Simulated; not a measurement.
# AlRu: a line through a two-coordinate scan

How does the energy of AlRu (Pm-3m, No. 221; 4 atoms in the cell) vary with amplitude of mode 12 (329 cm⁻¹), at amplitude of mode 4 (156 cm⁻¹) = −0.032 Å?

Method: DFT PBE, scalar-relativistic, plane waves, PAW.

3 further runs of the same task are left out: 3 set aside as unsound or not needed. Runs told in other sessions of the task aren't counted.

## (1) The structure to begin with

It takes space group Pm-3m (No. 221, cubic). The conventional cell has a = 3.004 Å, b = 3.004 Å, c = 3.004 Å, α = 90.00°, β = 90.00°, γ = 90.00°. Al (site symmetry m-3m) is surrounded by 8 Ru at 2.60 Å. Ru (site symmetry m-3m) is surrounded by 8 Al at 2.60 Å.

Coordinates:

```
CELL_PARAMETERS angstrom
3.00389 0.00000 0.00000
0.00000 3.00389 0.00000
0.00000 0.00000 3.00389
ATOMIC_POSITIONS crystal
Al 0.00000 0.00000 0.00000
Ru 0.50000 0.50000 0.50000
```

This cell was relaxed beforehand with the same method: volume 13.55 Å³/atom, gap on the mesh none (metal).

## (2) Plan of the line

The energy is mapped over two normal modes frozen in (zone-centre modes of the cell shown, which folds in the wave vector (0, 0, 1/2) of the primitive cell).

The axes are (1) amplitude of mode 4 (156 cm⁻¹), largest displacement: 11 values from −0.081 Å; (2) amplitude of mode 12 (329 cm⁻¹), largest displacement: 11 values from −0.075 Å.

Nothing else is relaxed (the cell and all other modes fixed). Energies count from the relaxed high-symmetry cell. Points are written as (first, second).

The modes come from a phonon run on the reference cell, made beforehand.

Displacement patterns for an amplitude of 1 (Å):

| atom | x1 | y1 | z1 | x2 | y2 | z2 |
| --- | --- | --- | --- | --- | --- | --- |
| Al1 | 0.000 | 0.000 | 0.000 | 0.000 | 0.000 | 1.000 |
| Al2 | 0.000 | 0.000 | 0.000 | 0.000 | 0.000 | -1.000 |
| Ru3 | 1.000 | 0.000 | 0.000 | 0.000 | 0.000 | 0.000 |
| Ru4 | -1.000 | 0.000 | 0.000 | 0.000 | 0.000 | 0.000 |

## (3) The run at (−0.032 Å, −0.075 Å)

Input file input.yaml:

```yaml
crystal:
  lattice:
    - [3.0038895946, 0.0, 0.0]
    - [0.0, 3.0038895946, 0.0]
    - [0.0, 0.0, 6.0077791893]
  atoms:
    - { symbol: Al, position: [0.0, 0.0, -0.0124838143] }
    - { symbol: Al, position: [0.0, 0.0, 0.5124838143] }
    - { symbol: Ru, position: [0.4892139844, 0.5, 0.25] }
    - { symbol: Ru, position: [0.5107860156, 0.5, 0.75] }
basis:
  ecutwfc: 420
kpoints:
  mp_grid: { grid: [14, 14, 8] }
hamiltonian:
  xc: pbe
  pseudopotentials: { kind: paw, paw: { folder: soft_1 } }
scf:
  occupations: { method: gaussian, width: 0.15 }
output:
  forces: true
  stress: true
  eigenvalues: true
  write_density: true
  write_potential: true
  elf: true
  volumetric_format: npy
```

On the command line:

```
$ dft run input.yaml --threads 2 --pin off --max-ram 4096MiB --backend cpu --events-out ev --progress --plain --runs-dir out
```

The log of the run, shortened:

```text
Warning: RAYON_NUM_THREADS=2 ignored (pool sized by the plan → 2); use --threads N
[...]
Pseudopotentials: kind: paw
Pseudopotential: Al, paw, valence charge 3, recommended cutoff 420 eV (normal), <dir>
Pseudopotential: Ru, paw, valence charge 16, recommended cutoff 420 eV (normal), <dir>
Functional definition: PBE
[...]
Crystal: 4 atoms, lattice volume = 54.210 Å³
Basis set: ecut = 420 eV, 1013 PW (Γ), exchange–correlation on 48×48×90 points (8 copies of the dense FFT grid, shifted against one another)
Bands: 23, of which v1, the nominal top of the filled ones, is band 19 counted from 1 (18 counted from 0)
Symmetry: 4 space group operations
Space group: Pmm2 (ITA 25), of the structure as read, at distance tolerance 3.8e-5 Å
k-points: 320 of 1568 (time reversal used)
[...]
SCF iter   1: F=—  HF=-12836.820240 eV  |F-HF|=—  |Δ(HF+E_count)|=         —  Δρ=1.12e-1  dr2=9.08e0  ethr=3.10e-3  ⟨swp⟩=5.5  Hψ=30772  notcnv=0
[...]
SCF iter   8: F=-12834.970085 eV  HF=-12834.970085 eV  |F-HF|=2.57e-9  |Δ(HF+E_count)|=   4.37e-9  Δρ=2.68e-6  dr2=4.31e-9  ethr=1.61e-10  ⟨swp⟩=5.1  Hψ=39635  notcnv=0
the search or the solves at the SCF's close seem to have found levels that the self-consistency loop had missed (the run counts 2). By its estimate they hold under 1e-12 electrons; where the run keeps them, the occupations were computed again with them
[...]
SCF converged after 8 iterations
Free energy (F): -12834.970085 eV
[...]
E sigma→0 (E₀):  -12834.949335 eV
Entropy (-TS):   -0.041500 eV (-10.375 meV/atom)
Fermi energy:    15.781829 eV
[...]
--- Forces (eV/Å), atoms counted from 1 ---
  atom   1  Al     0.05523627     0.00000000     0.81545986
  atom   2  Al     0.05523627     0.00000000    -0.81545986
  atom   3  Ru     0.23980461     0.00000000     0.00000000
  atom   4  Ru    -0.35027673     0.00000000     0.00000000
[...]
--- Stress (GPa, compression-positive) ---
        0.579895       0.000000       0.000000
        0.000000       0.623774       0.000000
        0.000000       0.000000       0.807602
  P = ⅓ Tr σ = 0.6704 GPa (6.704 kbar)
--- Band table (eV; the first three rows and the last of 320) ---
  k-point 0: bands = ["-56.0245", "-56.0086", "-26.1721", "-25.9807", "-25.9798", "-25.9731", "-25.9509", "-25.9502", "6.1588", "9.9926", "10.3159", "12.2282", "12.2839", "13.0744", "14.1871", "14.1945", "15.8811", "15.9377", "15.9439", "16.2325", "18.0109", "21.7710", "21.7875"]
[...]
```

Wall time 8.3 s (2 threads of AMD EPYC 9R45 (Zen 5), shared host); peak memory 0.64 GiB.

Density in a lattice plane of the grid's cell (edges 3.00 and 6.01 Å, at 0.000 of the third edge), which holds Al.

Ten even steps from '0' (0.05 e/Å³) to '9' (0.29 e/Å³):
```
003677677631
235787788863
677888889987
778889999988
777889999887
778889999988
678888889987
235787788863
003677677630
002566666520
014676667631
456777677764
667787777776
566788887766
556789987665
566788887766
667787777766
456777677764
114676667631
002566666520
```
Columns run along the first of these edges and rows up along the second, over one cell in 12 and 20 even steps from the bottom left corner. Atoms in the plane (fractional): Al at (0.00, 0.99), Al at (0.00, 0.51).

ELF in the same plane.

Ten even steps from '0' (0.00) to '9' (0.65):
```
301466667410
114676667741
456776667775
677665556777
666655556667
777665556777
457776667775
014676667741
101466666410
710366666301
002576666520
236776567753
667765556776
666655555666
565555555555
666655555666
667765556776
236776567753
002576666520
910366666301
```
Columns run along the first of these edges and rows up along the second, over one cell in 12 and 20 even steps from the bottom left corner. Atoms in the plane (fractional): Al at (0.00, 0.99), Al at (0.00, 0.51).

Both are smooth fields of the valence electrons: close to the nuclei they are not physical.

Maxima of ELF outside the ion cores: 0.52 beside Al, off the lines to its neighbours, 1.0 Å from Al; 0.52 on the Al–Ru line, 1.0 Å from Al; 0.50 in the shell around Al, 1.1 Å from Al.

On the map this point reads 70 meV.

## (4) The run at (−0.032 Å, −0.060 Å)

input.yaml: that of step 3 with these lines changed.

```diff
@@ -6,4 +6,4 @@
   atoms:
-    - { symbol: Al, position: [0.0, 0.0, -0.0124838143] }
-    - { symbol: Al, position: [0.0, 0.0, 0.5124838143] }
+    - { symbol: Al, position: [0.0, 0.0, -0.0099870515] }
+    - { symbol: Al, position: [0.0, 0.0, 0.5099870515] }
     - { symbol: Ru, position: [0.4892139844, 0.5, 0.25] }
@@ -23,5 +23 @@
   eigenvalues: true
-  write_density: true
-  write_potential: true
-  elf: true
-  volumetric_format: npy
```

On the command line:

```
$ dft run input.yaml --threads 2 --pin off --max-ram 4096MiB --backend cpu --events-out ev --progress --plain --runs-dir out
```

The log of the run, shortened:

```text
[...]
SCF converged after 8 iterations
Free energy (F): -12834.992031 eV
[...]
E sigma→0 (E₀):  -12834.971229 eV
Entropy (-TS):   -0.041604 eV (-10.401 meV/atom)
Fermi energy:    15.779114 eV
[...]
--- Forces (eV/Å), atoms counted from 1 ---
  atom   1  Al     0.04418752    -0.00000000     0.64827552
  atom   2  Al     0.04418752    -0.00000000    -0.64827552
  atom   3  Ru     0.24970847     0.00000000     0.00000000
  atom   4  Ru    -0.33808432     0.00000000     0.00000000
[...]
--- Stress (GPa, compression-positive) ---
        0.430148       0.000000       0.000000
        0.000000       0.473656       0.000000
        0.000000       0.000000       0.514618
  P = ⅓ Tr σ = 0.4728 GPa (4.728 kbar)
--- Band table (eV; the first three rows and the last of 320) ---
  k-point 0: bands = ["-56.0237", "-56.0082", "-26.1726", "-25.9772", "-25.9763", "-25.9736", "-25.9512", "-25.9505", "6.1668", "9.9965", "10.3124", "12.2436", "12.2786", "13.0681", "14.1887", "14.1961", "15.9028", "15.9362", "15.9425", "16.2203", "18.0093", "21.7785", "21.7951"]
[...]
```

It took 7.5 s on 2 threads of AMD EPYC 9R45 (Zen 5), shared host; peak memory 0.66 GiB.

On the map this point reads 48 meV.

## (5) Changing settings: hubbard.sites [{species: Ru, l: d, u_eff: 8.0}], hubbard.double_counting fll, dr2_threshold 1.0e-09

input.yaml: that of step 4 with these lines changed.

```diff
@@ -17,7 +17,9 @@
   pseudopotentials: { kind: paw, paw: { folder: soft_1 } }
+  hubbard: { sites: [{ species: Ru, l: d, u_eff: 8.0 }], double_counting: fll }
 scf:
   occupations: { method: gaussian, width: 0.15 }
+  convergence: { dr2_threshold: 1.0e-09 }
 output:
   forces: true
+  eigenvalues: true
   stress: true
-  eigenvalues: true
```

On the command line:

```
$ dft run input.yaml --threads 2 --pin off --max-ram 4096MiB --backend cpu --events-out ev --progress --plain --runs-dir out
```

The log of the run, shortened:

```text
Warning: output.stress: scf.convergence.dr2_threshold = 1e-9 eV is looser than the 4e-10 eV advised for a printed stress (1e-10 eV for each atom of the cell: 4). What an SCF threshold leaves in a stress goes as its square root, and in the free energy as the threshold itself, and one [...]
Warning: RAYON_NUM_THREADS=2 ignored (pool sized by the plan → 2); use --threads N
Al: projections on atomic orbitals take those of the free atom [Ne] 3s2 3p1, of charge +0.00 (hamiltonian.pseudopotentials.projection_atoms); the dataset's partial waves leave at most 3.3e-8 of an orbital's norm unspanned inside its sphere
Ru: projections on atomic orbitals take those of the free atom [Ar 3d10] 4s2 4p6 4d7 5s1, of charge +0.00 (hamiltonian.pseudopotentials.projection_atoms); the dataset's partial waves leave at most 7.8e-6 of an orbital's norm unspanned inside its sphere
[...]
[... 2 set-up lines as earlier in the session ...]
[...]
k-points: 320 of 1568 (time reversal used)
[...]
SCF iter   1: F=—  HF=-12821.082052 eV  |F-HF|=—  |Δ(HF+E_count)|=         —  Δρ=6.81e-2  dr2=2.72e0  ethr=3.10e-3  ⟨swp⟩=5.4  Hψ=30093  notcnv=0
[...]
SCF iter  27: F=-12821.743923 eV  HF=-12821.743923 eV  |F-HF|=2.91e-11  |Δ(HF+E_count)|=  8.55e-10  Δρ=3.08e-7  dr2=7.03e-11  ethr=2.63e-12  ⟨swp⟩=5.0  Hψ=25868  notcnv=0
[...]
SCF converged after 27 iterations
Free energy (F): -12821.743923 eV
[...]
E sigma→0 (E₀):  -12821.736018 eV
Entropy (-TS):   -0.015809 eV (-3.952 meV/atom)
Fermi energy:    14.964739 eV
[...]
--- Forces (eV/Å), atoms counted from 1 ---
  atom   1  Al     0.02586428     0.00000000     0.14833273
  atom   2  Al     0.02586428     0.00000000    -0.14833273
  atom   3  Ru     0.18589533     0.00000000     0.00000000
  atom   4  Ru    -0.23762414     0.00000000     0.00000000
[...]
--- Stress (GPa, compression-positive) ---
       -0.907911       0.000000       0.000000
        0.000000      -0.820464       0.000000
        0.000000       0.000000       1.060015
  P = ⅓ Tr σ = -0.2228 GPa (-2.228 kbar)
--- Band table (eV; the first three rows and the last of 320) ---
[... band rows left out ...]
[...]
Occupation matrices written to <dir>
```

It took 18 s on 2 threads of AMD EPYC 9R45 (Zen 5), shared host; peak memory 0.94 GiB.

| run | ending | energy change | pressure (GPa) | gap (eV) | force (eV/Å) | cycles | time |
| --- | --- | --- | --- | --- | --- | --- | --- |
| step 4 | converged | 0 | 0.5 | 0.00 | 0.65 | 8 | 7.5 s |
| variant | converged | +3.31 eV/atom (Hubbard term changed: no physical gain or loss) | -0.2 | 0.00 | 0.24 | 27 | 18 s |

Changing the Hubbard U, double counting of the Hubbard term and convergence setting moves the energy by +3.31 eV/atom, and the pressure goes from 0.5 to -0.2 GPa and the largest force goes from 0.65 to 0.24 eV/Å. The U term adds an energy of its own, so the shift says nothing about which run is better. Cost: 27 SCF cycles against 8, 18 s against 7.5 s.

(Part 1 of 2 ends here.)
